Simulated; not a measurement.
# V2O5: one candidate structure

Aim: relax V2O5 from this start, structure reported for this formula (Pmmn, No. 59), and see where it ends.

Method: DFT PBE, scalar-relativistic, plane waves, PAW.

## Step 1: The system as given

Symmetry: Pmmn, No. 59, orthorhombic system. Conventional cell: a = 3.564 Å, b = 11.512 Å, c = 4.368 Å, α = 90.00°, β = 90.00°, γ = 90.00°. V (site symmetry m) has 5 O at 1.58 to 2.02 Å as nearest neighbours. Around O (site symmetry m) lie 1 V at 1.58 Å. O (site symmetry m) has 3 V at 1.88 to 2.02 Å as nearest neighbours. O (site symmetry mm2) has 2 V at 1.78 Å as nearest neighbours.

Structure file:

```
CELL_PARAMETERS angstrom
3.56400 0.00000 0.00000
0.00000 11.51200 0.00000
0.00000 0.00000 4.36800
ATOMIC_POSITIONS crystal
V 0.00000 0.85118 0.10830
V 0.00000 0.14882 0.10830
V 0.50000 0.35118 0.89170
V 0.50000 0.64882 0.89170
O 0.00000 0.85430 0.46900
O 0.00000 0.14570 0.46900
O 0.50000 0.35430 0.53100
O 0.50000 0.64570 0.53100
O 0.00000 0.68110 0.99700
O 0.00000 0.31890 0.99700
O 0.50000 0.18110 0.00300
O 0.50000 0.81890 0.00300
O 0.00000 0.00000 0.99900
O 0.50000 0.50000 0.00100
```

## Step 2: A first look at the start

input.yaml reads:

```yaml
crystal:
  lattice:
    - [3.564, 0.0, 0.0]
    - [0.0, 11.512, 0.0]
    - [0.0, 0.0, 4.368]
  atoms:
    - { symbol: V, position: [0.0, 0.85118, 0.1083], spin: 2.0 }
    - { symbol: V, position: [0.0, 0.14882, 0.1083], spin: 2.0 }
    - { symbol: V, position: [0.5, 0.35118, 0.8917], spin: 2.0 }
    - { symbol: V, position: [0.5, 0.64882, 0.8917], spin: 2.0 }
    - { symbol: O, position: [0.0, 0.8543, 0.469] }
    - { symbol: O, position: [0.0, 0.1457, 0.469] }
    - { symbol: O, position: [0.5, 0.3543, 0.531] }
    - { symbol: O, position: [0.5, 0.6457, 0.531] }
    - { symbol: O, position: [0.0, 0.6811, 0.997] }
    - { symbol: O, position: [0.0, 0.3189, 0.997] }
    - { symbol: O, position: [0.5, 0.1811, 0.003] }
    - { symbol: O, position: [0.5, 0.8189, 0.003] }
    - { symbol: O, position: [0.0, 0.0, 0.999] }
    - { symbol: O, position: [0.5, 0.5, 0.001] }
basis:
  ecutwfc: 420
kpoints:
  mp_grid: { grid: [6, 2, 4] }
hamiltonian:
  xc: pbe
scf:
  occupations: { method: gaussian, width: 0.1 }
  lower_state_search: "off"
output:
  forces: true
  stress: true
  eigenvalues: true
  populations: true
magnetization:
  spin_polarized: true
```

On the command line:

```
$ dft run input.yaml --threads 1 --pin off --max-ram 2560MiB --backend cpu --events-out ev --progress --plain --runs-dir out
```

Output, shortened:

```text
Warning: RAYON_NUM_THREADS=1 ignored (pool sized by the plan → 1); use --threads N
[...]
Pseudopotentials: kind: paw
Pseudopotential: V, paw, valence charge 13, recommended cutoff 420 eV (normal), V.paw
Pseudopotential: O, paw, valence charge 6, recommended cutoff 420 eV (normal), O.paw
Functional definition: PBE
[...]
Crystal: 14 atoms, lattice volume = 179.214 Å³
Basis set: ecut = 420 eV, 3495 PW (Γ), exchange–correlation on 48×160×60 points (8 copies of the dense FFT grid, shifted against one another)
Bands: 74, of which v1, the nominal top of the filled ones, is band 56 counted from 1 (55 counted from 0)
Symmetry: 8 space group operations
Space group: Pmmn (ITA 59), of the structure as read, at distance tolerance 5.6e-5 Å
Magnetic group: BNS 59.405 (UNI 503), of the structure as read, at distance tolerance 5.6e-5 Å
k-points: 24 of 48
[...]
Starting moments: Σ|m| = 8 μB on 4 of 14 sites
[...]
SCF iter   1: F=—  HF=-17333.028491 eV  |F-HF|=—  |Δ(HF+E_count)|=         —  Δρ=1.11e-1 (↑6.11e-2 ↓1.11e-1)  dr2=2.96e1  dr2_m=8.32e0  M=0.001 μB ∫|m|=4.060 μB  β_m=0.30  ethr=3.10e-3  ⟨swp⟩=5.4  Hψ=12264  notcnv=0
[...]
spin=Collinear: Resta preconditioning applied to the charge; magnetization (m = ρ↑ − ρ↓) channel mixes plain (no charge-response kernel on spin).
[...]
spin-set hold released at iteration 8 (site moments contracting): the magnetisation degrees of freedom join the quasi-Newton model from the next iteration; the mixer history was flushed
[...]
WARN: the starting moments were not kept: the SCF closed with an absolute magnetisation of 9.7e-6 μB, where they sum to 8 μB in size (4 sites). That is at most 0.1 of that sum. Measured as dr2_m measures the in/out step, that magnetisation stands 1.2e-11 eV from none, at or under the [...]
SCF converged after 19 iterations
Magnetization: 0.0000 μB (56.0000 up, 56.0000 down)
Absolute magnetization: 0.0000 μB (∫|ρ↑−ρ↓|, with the PAW one-centre terms)
Spin contamination: 0.0000 ħ² per cell (⟨S²⟩ above its minimum at these occupations)
[...]
Free energy (F): -17331.281624 eV
[...]
E sigma→0 (E₀):  -17331.281624 eV
Fermi energy:    5.134393 eV
[...]
--- Forces (eV/Å), atoms counted from 1 ---
  atom   1  V      0.00000000     0.12276934    -0.22593860
  atom   2  V      0.00000000    -0.12276934    -0.22593860
  atom   3  V      0.00000000     0.12276934     0.22593860
  atom   4  V      0.00000000    -0.12276934     0.22593860
  atom   5  O      0.00000000     0.03312964     0.43877689
  atom   6  O      0.00000000    -0.03312964     0.43877689
  atom   7  O      0.00000000     0.03312964    -0.43877689
  atom   8  O      0.00000000    -0.03312964    -0.43877689
[...]
--- Stress (GPa, compression-positive) ---
        2.952537       0.000000       0.000000
        0.000000       3.929933       0.000000
        0.000000       0.000000       5.119799
  P = ⅓ Tr σ = 4.0008 GPa (40.008 kbar)
--- Band table (eV; the first three rows and the last of 48) ---
[...]
--- Löwdin populations: 14 sites ---
  site symbol       q [e]    m [muB]
     0      V     11.6023    -0.0000
     1      V     11.6023    -0.0000
     2      V     11.6023    -0.0000
     3      V     11.6023    -0.0000
     4      O      6.3588     0.0000
     5      O      6.3588     0.0000
     6      O      6.3588     0.0000
     7      O      6.3588     0.0000
     8      O      6.6678    -0.0000
     9      O      6.6678    -0.0000
    10      O      6.6678    -0.0000
    11      O      6.6678    -0.0000
    12      O      6.5515     0.0000
    13      O      6.5515     0.0000
  spilling = 0.003404 (of n_electrons = 112.000000)
```

Wall time 68 s (1 thread of Intel Xeon Platinum 8488C (Sapphire Rapids), shared host); peak memory 0.76 GiB.

Per atom:

```csv
atom,Löwdin electrons
V1,11.60
V2,11.60
V3,11.60
V4,11.60
O5,6.36
O6,6.36
O7,6.36
O8,6.36
O9,6.67
O10,6.67
O11,6.67
O12,6.67
O13,6.55
O14,6.55
```

The Löwdin counts miss 0.38 of the 112 electrons, which the atomic orbitals do not span, so they are no charges.

From the probe: pressure 4.0 GPa, largest force 0.44 eV/Å, gap on this mesh 1.83 eV. Stress or forces are large, so a loose relaxation on a coarse mesh comes first.

## Step 3: Coarse relaxation

input.yaml: that of step 2 with these lines changed.

```diff
@@ -6,6 +6,6 @@
   atoms:
-    - { symbol: V, position: [0.0, 0.85118, 0.1083], spin: 2.0 }
-    - { symbol: V, position: [0.0, 0.14882, 0.1083], spin: 2.0 }
-    - { symbol: V, position: [0.5, 0.35118, 0.8917], spin: 2.0 }
-    - { symbol: V, position: [0.5, 0.64882, 0.8917], spin: 2.0 }
+    - { symbol: V, position: [0.0, 0.85118, 0.1083] }
+    - { symbol: V, position: [0.0, 0.14882, 0.1083] }
+    - { symbol: V, position: [0.5, 0.35118, 0.8917] }
+    - { symbol: V, position: [0.5, 0.64882, 0.8917] }
     - { symbol: O, position: [0.0, 0.8543, 0.469] }
@@ -33,4 +33,6 @@
   eigenvalues: true
-  populations: true
-magnetization:
-  spin_polarized: true
+relax:
+  adjacent_minimum: "off"
+  f_tol: 0.04
+  max_steps: 70
+  cell: { stress_tol: 0.4 }
```

On the command line:

```
$ dft run input.yaml --threads 1 --pin off --max-ram 2560MiB --backend cpu --events-out ev --progress --plain --runs-dir out
```

Output:

```text
Warning: RAYON_NUM_THREADS=1 ignored (pool sized by the plan → 1); use --threads N
Engine: dft, x86_64-unknown-linux-gnu
Pseudopotentials: kind: paw
Pseudopotential: V, paw, valence charge 13, recommended cutoff 420 eV (normal), V.paw
Pseudopotential: O, paw, valence charge 6, recommended cutoff 420 eV (normal), O.paw
Functional definition: PBE
  parameter kappa = 0.804
  parameter beta = 0.06672455060314922
  exchange = pbe_x(kappa = kappa, mu = beta*pi^2/3)
  correlation = pbe_c(beta = beta)
Crystal: 14 atoms, lattice volume = 179.214 Å³
Basis set: ecut = 420 eV, 3495 PW (Γ), exchange–correlation on 48×160×60 points (8 copies of the dense FFT grid, shifted against one another)
Bands: 70, of which v1, the nominal top of the filled ones, is band 56 counted from 1 (55 counted from 0)
Symmetry: 8 space group operations
Space group: Pmmn (ITA 59), of the structure as read, at distance tolerance 5.6e-5 Å
k-points: 24 of 48
Non-local potential: V, projectors of the file, l = 0: 3, l = 1: 2, l = 2: 3, l = 3: 1
Non-local potential: O, projectors of the file, l = 0: 2, l = 1: 2, l = 2: 1
PAW form: soft (Blöchl's): semilocal exchange-correlation on the pseudo side does not see the compensation charge
PAW one-centre angular grid: V, 590 points (default); XC on 64 Gauss nodes
PAW one-centre angular grid: O, 110 points (default); XC on 64 Gauss nodes
Initial density: superposition of atomic densities (neutral atoms: chi_scale 0, normalization atom), corrected by the library's trained network
Initial wavefunctions: pseudopotential atomic-orbital guess
Functional: x = pbe(κ = 0.804, μ = 0.2195149727645171), c = pbe(β = 0.06672455060314922)
SCF iter   1: F=—  HF=-17331.294542 eV  |F-HF|=—  |Δ(HF+E_count)|=         —  Δρ=8.16e-3  dr2=1.43e-1  ethr=1.77e-3  ⟨swp⟩=4.6  Hψ=5997  notcnv=0
preconditioner: auto → Resta (q_TF=auto, 2.523 Å⁻¹)  ε∞=7.6  [insulator: Δε(μ)=1.905 eV  Ē_g=9.651 eV  σ=0.100 eV  W_gap=1.00  n_scr=48 (ndim 8)  ℏωp=24.8 eV  f_vac=0.166  D(μ)=0.00/eV (n_scr^D=0)  ε∞_Penn≈7.6]
SCF iter   2: F=—  HF=-17331.295273 eV  |F-HF|=—  |Δ(HF+E_count)|=   7.31e-4  Δρ=9.20e-3  dr2=1.31e-1  ethr=1.28e-4  ⟨swp⟩=2.0  Hψ=2670  notcnv=0  defer=201
SCF iter   3: F=—  HF=-17331.281253 eV  |F-HF|=—  |Δ(HF+E_count)|=   1.40e-2  Δρ=2.74e-3  dr2=1.20e-2  ethr=1.17e-4  ⟨swp⟩=2.0  Hψ=2324  notcnv=0  defer=201
SCF iter   4: F=—  HF=-17331.281236 eV  |F-HF|=—  |Δ(HF+E_count)|=   1.74e-5  Δρ=1.14e-3  dr2=3.00e-3  ethr=1.07e-5  ⟨swp⟩=2.0  Hψ=2094  notcnv=0  defer=201
SCF iter   5: F=—  HF=-17331.281029 eV  |F-HF|=—  |Δ(HF+E_count)|=   2.07e-4  Δρ=3.54e-4  dr2=2.87e-4  ethr=2.68e-6  ⟨swp⟩=2.0  Hψ=2198  notcnv=0  defer=201
SCF iter   6: F=—  HF=-17331.281099 eV  |F-HF|=—  |Δ(HF+E_count)|=   7.05e-5  Δρ=2.04e-4  dr2=9.45e-5  ethr=2.56e-7  ⟨swp⟩=2.0  Hψ=2307  notcnv=0  defer=201
SCF iter   7: F=—  HF=-17331.281619 eV  |F-HF|=—  |Δ(HF+E_count)|=   5.19e-4  Δρ=8.50e-5  dr2=1.43e-5  ethr=8.44e-8  ⟨swp⟩=2.0  Hψ=2464  notcnv=0  defer=84
SCF iter   8: F=—  HF=-17331.281622 eV  |F-HF|=—  |Δ(HF+E_count)|=   3.55e-6  Δρ=2.97e-5  dr2=1.88e-6  ethr=1.28e-8  ⟨swp⟩=2.0  Hψ=2229  notcnv=0  defer=54
SCF iter   9: F=—  HF=-17331.281624 eV  |F-HF|=—  |Δ(HF+E_count)|=   1.50e-6  Δρ=7.87e-6  dr2=1.44e-7  ethr=1.68e-9  ⟨swp⟩=2.0  Hψ=2165  notcnv=0  defer=54
SCF iter  10: F=-17331.281624 eV  HF=-17331.281624 eV  |F-HF|=4.30e-9  |Δ(HF+E_count)|=   1.88e-7  Δρ=3.51e-6  dr2=2.77e-8  ethr=8.93e-11  ⟨swp⟩=8.0  Hψ=6436  notcnv=0
SCF 1 converged in 10 iterations: F = -17331.281624 eV  dr2 = 2.77e-8
relax step   1: F+E_penalty+E_count = -17331.28162399 eV  Δ(F+E_penalty+E_count) = +0.000e0 eV  max|allowed force component| = 4.387e-1 eV/Å  Δτ_max = 0.0000 Å  P = +4.001 GPa  Ω = 179.214 Å³  (10 SCF iters, dr2 threshold 1.00e-7 eV, accepted)
[... from here on, the SCF cycles and remarks between the steps are left out ...]
relax step   2: F+E_penalty+E_count = -17331.32601575 eV  Δ(F+E_penalty+E_count) = -4.439e-2 eV  max|allowed force component| = 1.693e-1 eV/Å  Δτ_max = 0.0568 Å  P = +1.043 GPa  Ω = 186.584 Å³  energy of the carried Pulay correction = -3.099e-2 eV  (9 SCF iters, dr2 threshold 1.40e-6 eV, accepted)
relax step   3: F+E_penalty+E_count = -17331.33012134 eV  Δ(F+E_penalty+E_count) = -4.106e-3 eV  max|allowed force component| = 7.620e-2 eV/Å  Δτ_max = 0.0074 Å  P = +0.137 GPa  Ω = 188.155 Å³  energy of the carried Pulay correction = -3.744e-2 eV  (8 SCF iters, dr2 threshold 1.40e-6 eV, accepted)
relax step   4: F+E_penalty+E_count = -17331.32929742 eV  Δ(F+E_penalty+E_count) = +8.239e-4 eV  max|allowed force component| = 1.128e-1 eV/Å  Δτ_max = 0.0121 Å  P = +1.080 GPa  Ω = 187.970 Å³  energy of the carried Pulay correction = -3.668e-2 eV  (8 SCF iters, dr2 threshold 6.94e-7 eV, rejected (line search))
relax step   5: F+E_penalty+E_count = -17331.33458689 eV  Δ(F+E_penalty+E_count) = -4.466e-3 eV  max|allowed force component| = 1.754e-2 eV/Å  Δτ_max = 0.0122 Å  P = -0.019 GPa  Ω = 188.355 Å³  energy of the carried Pulay correction = -3.826e-2 eV  (9 SCF iters, accepted)
relax step   6: F+E_penalty+E_count = -17331.39640351 eV  Δ(F+E_penalty+E_count) = -6.182e-2 eV  max|allowed force component| = 1.743e-2 eV/Å  Δτ_max = 0.0000 Å  P = +0.507 GPa  Ω = 188.355 Å³  stress off target by 9.53e-1 GPa  SCF on the basis re-selected at this cell (its energy is not comparable with the rows above)  (8 SCF iters)
relax step   7: F+E_penalty+E_count = -17331.39740284 eV  Δ(F+E_penalty+E_count) = -9.993e-4 eV  max|allowed force component| = 3.443e-2 eV/Å  Δτ_max = 0.0253 Å  P = +0.206 GPa  Ω = 191.650 Å³  energy of the carried Pulay correction = -1.460e-2 eV  (9 SCF iters, dr2 threshold 1.40e-6 eV, accepted)
relax step   8: F+E_penalty+E_count = -17331.37808307 eV  Δ(F+E_penalty+E_count) = +1.932e-2 eV  max|allowed force component| = 4.724e-1 eV/Å  Δτ_max = 0.0320 Å  P = +0.323 GPa  Ω = 193.580 Å³  energy of the carried Pulay correction = -2.406e-2 eV  (9 SCF iters, dr2 threshold 6.69e-7 eV, rejected (line search))
relax step   9: F+E_penalty+E_count = -17331.39383332 eV  Δ(F+E_penalty+E_count) = +3.570e-3 eV  max|allowed force component| = 1.168e-2 eV/Å  Δτ_max = 0.0122 Å  P = +0.064 GPa  Ω = 192.984 Å³  energy of the carried Pulay correction = -2.098e-2 eV  (10 SCF iters, accepted)
relax step  10: F+E_penalty+E_count = -17331.41944749 eV  Δ(F+E_penalty+E_count) = -2.561e-2 eV  max|allowed force component| = 1.028e-2 eV/Å  Δτ_max = 0.0000 Å  P = +0.153 GPa  Ω = 192.984 Å³  stress off target by 4.94e-1 GPa  SCF on the basis re-selected at this cell (its energy is not comparable with the rows above)  (6 SCF iters)
relax step  11: F+E_penalty+E_count = -17331.41404435 eV  Δ(F+E_penalty+E_count) = +5.403e-3 eV  max|allowed force component| = 6.015e-2 eV/Å  Δτ_max = 0.0265 Å  P = +0.122 GPa  Ω = 195.551 Å³  energy of the carried Pulay correction = -1.116e-2 eV  (9 SCF iters, dr2 threshold 6.10e-7 eV, accepted)
relax step  12: F+E_penalty+E_count = -17331.41095048 eV  Δ(F+E_penalty+E_count) = +3.094e-3 eV  max|allowed force component| = 1.109e-1 eV/Å  Δτ_max = 0.0107 Å  P = +0.409 GPa  Ω = 195.725 Å³  energy of the carried Pulay correction = -1.197e-2 eV  (9 SCF iters, dr2 threshold 2.26e-7 eV, rejected (line search))
relax step  13: F+E_penalty+E_count = -17331.41176671 eV  Δ(F+E_penalty+E_count) = +2.278e-3 eV  max|allowed force component| = 1.527e-2 eV/Å  Δτ_max = 0.0055 Å  P = +0.002 GPa  Ω = 196.257 Å³  energy of the carried Pulay correction = -1.437e-2 eV  (9 SCF iters, accepted)
relax step  14: F+E_penalty+E_count = -17331.42790391 eV  Δ(F+E_penalty+E_count) = -1.614e-2 eV  max|allowed force component| = 1.533e-2 eV/Å  Δτ_max = 0.0000 Å  P = +0.038 GPa  Ω = 196.257 Å³  stress off target by 2.21e-1 GPa  SCF on the basis re-selected at this cell (its energy is not comparable with the rows above)  (6 SCF iters)
basis re-selected at this cell: Δ(F+E_penalty+E_count) = -1.614e-2 eV, ΔP = +0.036 GPa vs the last step (what re-selecting the basis moved, of the pressure what is left beyond the Pulay correction that the steps carried, after the strain that the cell walked since its last selection, with what the two solves' SCF thresholds leave and, on support functions, any second-order correction that the steps lacked; it is no measure of the basis error at this ecutwfc). This SCF's stress stands 2.21e-1 GPa from its target on what of the cell is left free (relax.cell.stress_tol is 4.00e-1 GPa) and its largest allowed force component is 1.53e-2 eV/Å (relax.f_tol is 4.00e-2 eV/Å): within both
SCF converged after 6 iterations
Free energy (F): -17331.427904 eV
Harris-Foulkes:  -17331.427904 eV  (|F-HF|=5.42e-10)
Internal energy: -17331.427904 eV  (E = F + TS)
E sigma→0 (E₀):  -17331.427904 eV
Fermi energy:    3.992291 eV
--- Per-component energies (eV) ---
  E_band       = -1529.400803
  E_kinetic    = 3081.300991
  E_local      = -12084.265747  (includes V_loc(G=0)·N_el)
  E_nonlocal   = 274.963834
  E_hartree    = 4958.404499
  E_xc         = -1253.218103
  E_vxc        = -1593.588225  (∫ρ·V_xc dr)
  E_paw        = -6016.255481  (= ΣΔE_a)
  E_vpaw       = -1124.650589  (= ΣTr[D̂ρ^β])
  E_aug_tail   = 0.024887  (compensation charges beyond the density's cutoff)
  E_ewald      = -6292.382783
  E_smearing   = -0.000000  (= −TS)
  E_closure    = -0.000000  (closes the sum)
  Σ components = -17331.427904   (vs F -17331.427904, Δ=0.00e0)
--- Forces (eV/Å), atoms counted from 1 ---
  atom   1  V      0.00000000    -0.01532515    -0.00576725
  atom   2  V      0.00000000     0.01532515    -0.00576725
  atom   3  V      0.00000000    -0.01532515     0.00576725
  atom   4  V      0.00000000     0.01532515     0.00576725
  atom   5  O      0.00000000     0.00031655    -0.00515205
  atom   6  O      0.00000000    -0.00031655    -0.00515205
  atom   7  O      0.00000000     0.00031655     0.00515205
  atom   8  O      0.00000000    -0.00031655     0.00515205
  atom   9  O      0.00000000     0.00150070    -0.00889150
  atom  10  O      0.00000000    -0.00150070    -0.00889150
  atom  11  O      0.00000000     0.00150070     0.00889150
  atom  12  O      0.00000000    -0.00150070     0.00889150
  atom  13  O      0.00000000     0.00000000    -0.00283734
  atom  14  O      0.00000000     0.00000000     0.00283734
  max |Σ_I F_I| component: 1.30e-18 eV/Å
--- Stress (GPa, compression-positive) ---
       -0.123231       0.000000       0.000000
        0.000000       0.015312       0.000000
        0.000000       0.000000       0.221495
  P = ⅓ Tr σ = 0.0379 GPa (0.379 kbar)
--- Band table (eV; the first three rows and the last of 24) ---
  k-point 0: bands = ["-60.7797", "-60.7778", "-60.7690", "-60.7671", "-34.8084", "-34.8061", "-34.7992", "-34.7939", "-34.7066", "-34.6536", "-34.6285", "-34.5997", "-34.5971", "-34.5780", "-34.5651", "-34.5626", "-14.3596", "-14.2409", "-13.2915", "-13.1698", "-13.1062", "-13.0694", "-12.6472", "-12.6325", "-12.4965", "-12.4931", "-1.2344", "-1.2237", "-1.0926", "-1.0393", "-0.8671", "-0.4899", "0.1048", "0.2754", "0.4141", "0.4895", "0.7044", "0.7635", "0.8977", "0.9632", "1.0373", "1.0943", "1.2400", "1.3641", "1.3909", "1.4833", "1.5902", "1.5934", "1.8554", "2.0032", "2.2343", "2.2614", "2.3237", "2.4773", "2.5416", "2.6352", "5.0074", "5.1788", "6.4073", "6.5260", "6.5777", "6.7386", "6.9327", "7.2644", "7.2798", "7.7634", "7.7663", "7.9034", "7.9594", "8.3404"]
[... 3 lines left out ...]
--- Relaxed structure (11 steps of the walk, 8 accepted, 3 SCFs on fresh bases) ---
  F+E_penalty+E_count = -17331.42790391 eV   max|allowed force component| = 1.533e-2 eV/Å   (the final SCF, on the basis selected at the relaxed cell)
  cell:  # Å, volume = 196.2573 Å³
    - [3.5655059940882765, 0.0, 0.0]
    - [0.0, 11.538667580046468, 0.0]
    - [0.0, 0.0, 4.770337065356697]
  atoms:
    - { symbol: V, position: [1.1585995800734733e-88, 0.8517764155231023, 0.1100351604847523] }
    - { symbol: V, position: [3.274303161077208e-88, 0.14822358447689735, 0.1100351604847523] }
    - { symbol: V, position: [0.49999999999999994, 0.3517764155231027, 0.8899648395152477] }
    - { symbol: V, position: [0.49999999999999994, 0.6482235844768971, 0.8899648395152477] }
    - { symbol: O, position: [-2.0149557914321275e-88, 0.8560663961341043, 0.44128542773145224] }
    - { symbol: O, position: [-2.3675730549327501e-88, 0.14393360386589546, 0.44128542773145224] }
    - { symbol: O, position: [0.49999999999999994, 0.35606639613410457, 0.5587145722685473] }
    - { symbol: O, position: [0.49999999999999994, 0.6439336038658955, 0.5587145722685473] }
    - { symbol: O, position: [1.863834107074718e-88, 0.6814126657716133, 0.9930607344762191] }
    - { symbol: O, position: [-3.7780421089352386e-88, 0.31858733422838686, 0.9930607344762191] }
    - { symbol: O, position: [0.49999999999999994, 0.18141266577161308, 0.006939265523780244] }
    - { symbol: O, position: [0.49999999999999994, 0.818587334228387, 0.006939265523780243] }
    - { symbol: O, position: [1.863834107074718e-88, 2.0181466032070075e-21, 1.0009883537279092] }
    - { symbol: O, position: [0.49999999999999994, 0.49999999999999994, -0.0009883537279094122] }
```

Run time: 5 min. Hardware: 1 thread of Intel Xeon Platinum 8488C (Sapphire Rapids), shared host; peak memory 0.62 GiB.

Relaxation path:

| step | energy from step 1 (eV/cell) | largest force component (eV/Å) | pressure (GPa) | volume (Å³) |
| --- | --- | --- | --- | --- |
| 1 | 0.0000 | 0.4387 | 4.00 | 179.21 |
| 2 | -0.0444 | 0.1693 | 1.04 | 186.58 |
| 3 | -0.0485 | 0.0762 | 0.14 | 188.15 |
| 4 | -0.0477 | 0.1128 | 1.08 | 187.97 |
| 5 | -0.0530 | 0.0175 | -0.02 | 188.36 |
| 6 | -0.1148 | 0.0174 | 0.51 | 188.36 |
| 7 | -0.1158 | 0.0344 | 0.21 | 191.65 |
| 8 | -0.0965 | 0.4724 | 0.32 | 193.58 |
| 9 | -0.1122 | 0.0117 | 0.06 | 192.98 |
| 10 | -0.1378 | 0.0103 | 0.15 | 192.98 |
| 11 | -0.1324 | 0.0601 | 0.12 | 195.55 |
| 12 | -0.1293 | 0.1109 | 0.41 | 195.72 |
| 13 | -0.1301 | 0.0153 | 0.00 | 196.26 |
| 14 | -0.1463 | 0.0153 | 0.04 | 196.26 |

Step 1 is the start. Steps 6, 10, 14 each repeat the geometry before them on a plane-wave basis chosen anew, so the energy can jump there without any move. Steps 4, 8, 12 were tried and not accepted. The walk judges its steps with a correction for the finite basis (Pulay term) that this column leaves out, so accepted steps can climb here and lower ones be refused.

|  | before | after | change |
| --- | --- | --- | --- |
| a (Å) | 3.564 | 3.566 | 0.0 % |
| b (Å) | 11.512 | 11.539 | +0.2 % |
| c (Å) | 4.368 | 4.770 | +9.2 % |
| volume (Å³/atom) | 12.80 | 14.02 | +9.5 % |
| shortest distance (Å) | 1.576 | 1.581 | +0.3 % |
| space group (0.01 Å) | Pmmn | Pmmn | same |

The end holds layers, chains or molecules that no bond joins, and this functional has no dispersion term, so the space between them comes out too large.

Forces and stress were held to the start's 8 operations: a distortion of lower symmetry was not tested.

[end of part 1 of 2]
